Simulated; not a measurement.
# The series with 44 electrons, Ru to Hs⁶⁴⁺

One table from this session's results is given with a row withheld; the runs are named, their logs left out.

Method: scalar-relativistic Kohn-Sham, r2SCAN, spin-polarised, spherical densities, finite nucleus; open shells are filled with parallel spins first. Code: a radial shooting solver on a logarithmic mesh, Libxc functionals.

**The system**

| Property | Result |
| --- | --- |
| electrons | 44 |
| ions | Ru, Te⁸⁺, Nd¹⁶⁺, Er²⁴⁺, Os³²⁺, Po⁴⁰⁺, U⁴⁸⁺, Fm⁵⁶⁺, Hs⁶⁴⁺ |
| configuration | NIST ground configuration of each |

Set-up of the first run:

Input:

```text
Z 44
configuration [Kr] 4d7 5s1
relativity scalar-relativistic
functional r2scan,r2scan
spin polarised
nucleus finite rms 4.4809 fm
c 137.035999084
```

Steps of the session up to this table: Ru, [Kr] 4d7 5s1; Te⁸⁺, [Kr] 4d8; Nd¹⁶⁺, [Kr] 4d8; Er²⁴⁺, [Kr] 4d8; Os³²⁺, [Kr] 4d8; Po⁴⁰⁺, [Kr] 4d8; U⁴⁸⁺, [Kr] 4d8; Fm⁵⁶⁺, [Kr] 4d8; Hs⁶⁴⁺, [Kr] 4d8.

One of the session's tables, all rows but one given; the rest of the session is left out.

| ion | E (hartree) | ε(4s down) (eV) | ε(4p up) (eV) | ε(4p down) (eV) | ε(4d up) (eV) |
| --- | --- | --- | --- | --- | --- |
| Ru | -4531.39370 | -76.968 | -48.739 | -46.130 | -6.282 |
| Te⁸⁺ | -6777.11102 | -287.48 | -238.27 | -235.28 | -160.59 |
| Nd¹⁶⁺ | -9538.0556 | -639.02 | -561.56 | -557.44 | -444.54 |
| Er²⁴⁺ | -12839.4674 | -1121.0 | -1004.7 | -999.53 | -843.37 |
| Os³²⁺ | -16716.4905 | -1739.2 | -1568.4 | -1562.2 | -1355.4 |
| Po⁴⁰⁺ | -21215.6159 | -2504.1 | -2255.5 | -2248.2 | -1980.7 |
| U⁴⁸⁺ | -26398.4029 | -3431.0 | -3070.0 | -3061.7 | -2720.2 |
| Fm⁵⁶⁺ | ? | ? | ? | ? | ? |
| Hs⁶⁴⁺ | -39193.7148 | -5867.3 | -5102.6 | -5092.1 | -4546.9 |

**Question.** Estimate the row for Fm⁵⁶⁺.

The run gave: E (hartree): -32351.4590; ε(4s down) (eV): -4541.6; ε(4p up) (eV): -4017.0; ε(4p down) (eV): -4007.6; ε(4d up) (eV): -3575.1. In the column «E (hartree)» it lies between Hs⁶⁴⁺ (-39193.7148) and U⁴⁸⁺ (-26398.4029).

What this shows: Between Ru and Hs⁶⁴⁺, 4d down binds 1312 times more strongly and its mean radius falls by a factor 6.90. The order of these tabulated levels, which need not hold every outer shell, does not change along the series.

Timing: 9 timed runs behind this took 0.14 to 0.19 s of wall time each (median 0.15 s), on one thread (processor not recorded).
